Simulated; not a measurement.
# KBe5C2: one candidate of a structure search

The task: take a trial cell of KBe5C2 to zero force and stress.

Program: an electronic-structure code. Level of theory: DFT PBE, scalar-relativistic, plane waves, PAW. These are calculated values, not measurements.

## (1) The system as given

The structure is hexagonal, space group P6/mmm (No. 191). Conventional cell: a = 5.794 Å, b = 5.794 Å, c = 3.487 Å, α = 90.00°, β = 90.00°, γ = 120.00°. K (site symmetry 6/mmm) has 18 Be at 3.35 to 3.38 Å and 2 K at 3.49 Å and 12 C at 3.77 Å as nearest neighbours. Be (site symmetry -6m2) has 2 C at 1.74 Å as nearest neighbours. Be (site symmetry mmm) has 2 C at 1.67 Å as nearest neighbours. C (site symmetry -6m2) is surrounded by 5 Be at 1.67 to 1.74 Å.

Structure file:

```
K Be C
1.0
     5.79415    0.00000    0.00000
    -2.89707    5.01788    0.00000
     0.00000    0.00000    3.48683
K Be C
1 5 2
Direct
  0.00000 0.00000 0.00000
  0.33333 0.66667 0.00000
  0.00000 0.50000 0.50000
  0.50000 0.50000 0.50000
  0.50000 0.00000 0.50000
  0.66667 0.33333 0.00000
  0.33333 0.66667 0.50000
  0.66667 0.33333 0.50000
```

Recipe of the guess: 5-connected net, bridging atoms on its edges, guests in its cages (P6/mmm, No. 191). Lengths come from tabulated atomic sizes and are only a guess.

## (2) A first look at the guess

Input file input.yaml:

```yaml
crystal:
  lattice:
    - [5.79414666, 0.0, 0.0]
    - [-2.89707333, 5.0178782, 0.0]
    - [0.0, 0.0, 3.4868318]
  atoms:
    - { symbol: K, position: [0.0, 0.0, 0.0] }
    - { symbol: Be, position: [0.33333333, 0.66666667, 0.0] }
    - { symbol: Be, position: [0.0, 0.5, 0.5] }
    - { symbol: Be, position: [0.5, 0.5, 0.5] }
    - { symbol: Be, position: [0.5, 0.0, 0.5] }
    - { symbol: Be, position: [0.66666667, 0.33333333, 0.0] }
    - { symbol: C, position: [0.33333333, 0.66666667, 0.5] }
    - { symbol: C, position: [0.66666667, 0.33333333, 0.5] }
basis:
  ecutwfc: 420
kpoints:
  mp_grid: { grid: [3, 3, 6] }
hamiltonian:
  xc: pbe
scf:
  occupations: { method: gaussian, width: 0.1 }
  lower_state_search: "off"
output:
  forces: true
  stress: true
  eigenvalues: true
```

Command:

```console
$ dft run input.yaml --threads 1 --pin off --max-ram 2048MiB --backend cpu --events-out ev --progress --plain --runs-dir out
```

The program printed, shortened:

```text
Warning: RAYON_NUM_THREADS=1 ignored (pool sized by the plan → 1); use --threads N
[...]
Pseudopotentials: kind: paw
Pseudopotential: K, paw, valence charge 9, recommended cutoff 420 eV (normal), K.paw
Pseudopotential: Be, paw, valence charge 2, recommended cutoff 420 eV (normal), Be.paw
Pseudopotential: C, paw, valence charge 4, recommended cutoff 420 eV (normal), C.paw
Functional definition: PBE
[...]
Crystal: 8 atoms, lattice volume = 101.377 Å³
Basis set: ecut = 420 eV, 1979 PW (Γ), exchange–correlation on 80×80×48 points (8 copies of the dense FFT grid, shifted against one another)
Bands: 22, of which v1, the nominal top of the filled ones, is band 14 counted from 1 (13 counted from 0)
Symmetry: 24 space group operations
[...]
  atom   3  Be    -0.00000000     0.00000000     0.00000000
  atom   4  Be     0.00000000    -0.00000000     0.00000000
  atom   5  Be     0.00000000     0.00000000     0.00000000
  atom   6  Be     0.00000000     0.00000000     0.00000000
  atom   7  C      0.00000000     0.00000000     0.00000000
  atom   8  C      0.00000000    -0.00000000     0.00000000
[...]
--- Stress (GPa, compression-positive) ---
        6.219480       0.000000       0.000000
        0.000000       6.219480       0.000000
        0.000000       0.000000      -5.463469
  P = ⅓ Tr σ = 2.3252 GPa (23.252 kbar)
--- Band table (eV; the first three rows and the last of 12) ---
  k-point 0: bands = ["-25.0738", "-8.6321", "-8.6321", "-8.3812", "-6.7484", "-6.1239", "0.2560", "0.2560", "1.0342", "1.1151", "1.1151", "2.1724", "5.3287", "8.0632", "8.0632", "8.1871", "9.7592", "9.7592", "10.8121", "10.8121", "11.5195"]
[...]
```

Wall time 1.7 s (1 thread of Intel Xeon Platinum 8375C at 2.90GHz (Ice Lake), shared host); peak memory 0.4 GiB.

From the probe: pressure 2.3 GPa, largest force 0.00 eV/Å, gap on this mesh none (metal). The relaxation goes to the converged mesh at once.

## (3) Spin check on a coarse mesh

input.yaml: that of step 2 with these lines changed.

```diff
@@ -12,4 +12,4 @@
     - { symbol: Be, position: [0.66666667, 0.33333333, 0.0] }
-    - { symbol: C, position: [0.33333333, 0.66666667, 0.5] }
-    - { symbol: C, position: [0.66666667, 0.33333333, 0.5] }
+    - { symbol: C, position: [0.33333333, 0.66666667, 0.5], spin: 1.0 }
+    - { symbol: C, position: [0.66666667, 0.33333333, 0.5], spin: 1.0 }
 basis:
@@ -27 +27,4 @@
   eigenvalues: true
+  populations: true
+magnetization:
+  spin_polarized: true
```

Command:

```console
$ dft run input.yaml --threads 1 --pin off --max-ram 2048MiB --backend cpu --events-out ev --progress --plain --runs-dir out
```

The program printed, shortened:

```text
[...]
SCF converged after 18 iterations
Magnetization: 0.0000 μB (13.5000 up, 13.5000 down)
Absolute magnetization: 0.0000 μB (∫|ρ↑−ρ↓|, with the PAW one-centre terms)
Spin contamination: 0.0000 ħ² per cell (⟨S²⟩ above its minimum at these occupations)
[...]
Free energy (F): -2500.849986 eV
[...]
E sigma→0 (E₀):  -2500.843254 eV
Entropy (-TS):   -0.013463 eV (-1.683 meV/atom)
Fermi energy:    7.034279 eV
[...]
--- Band table (eV; the first three rows and the last of 24) ---
[... band rows left out ...]
[...]
--- Löwdin populations: 8 sites ---
  site symbol       q [e]    m [muB]
     0      K      8.8167    -0.0000
     1     Be      0.6247     0.0000
     2     Be      0.6245     0.0000
     3     Be      0.6245     0.0000
     4     Be      0.6245     0.0000
     5     Be      0.6247     0.0000
     6      C      6.2445    -0.0000
     7      C      6.2445    -0.0000
  spilling = 0.095237 (of n_electrons = 27.000000)
```

Run time: 5.9 s. Hardware: 1 thread of Intel Xeon Platinum 8375C at 2.90GHz (Ice Lake), shared host; peak memory 0.42 GiB.

By site:

| atom | Löwdin electrons |
| --- | --- |
| K1 | 8.82 |
| Be2 | 0.62 |
| Be3 | 0.62 |
| Be4 | 0.62 |
| Be5 | 0.62 |
| Be6 | 0.62 |
| C7 | 6.24 |
| C8 | 6.24 |

The Löwdin counts miss 2.57 of the 27 electrons, which the atomic orbitals do not span, so they are no charges.

The same cell is solved with trial moments on C. The largest site moment that stays is 0.00 μB and the cell's total 0.00 μB. The workflow keeps spin only above 0.25 μB on a site, so the next run goes without spin.

(Continued in part 2 of 3.)
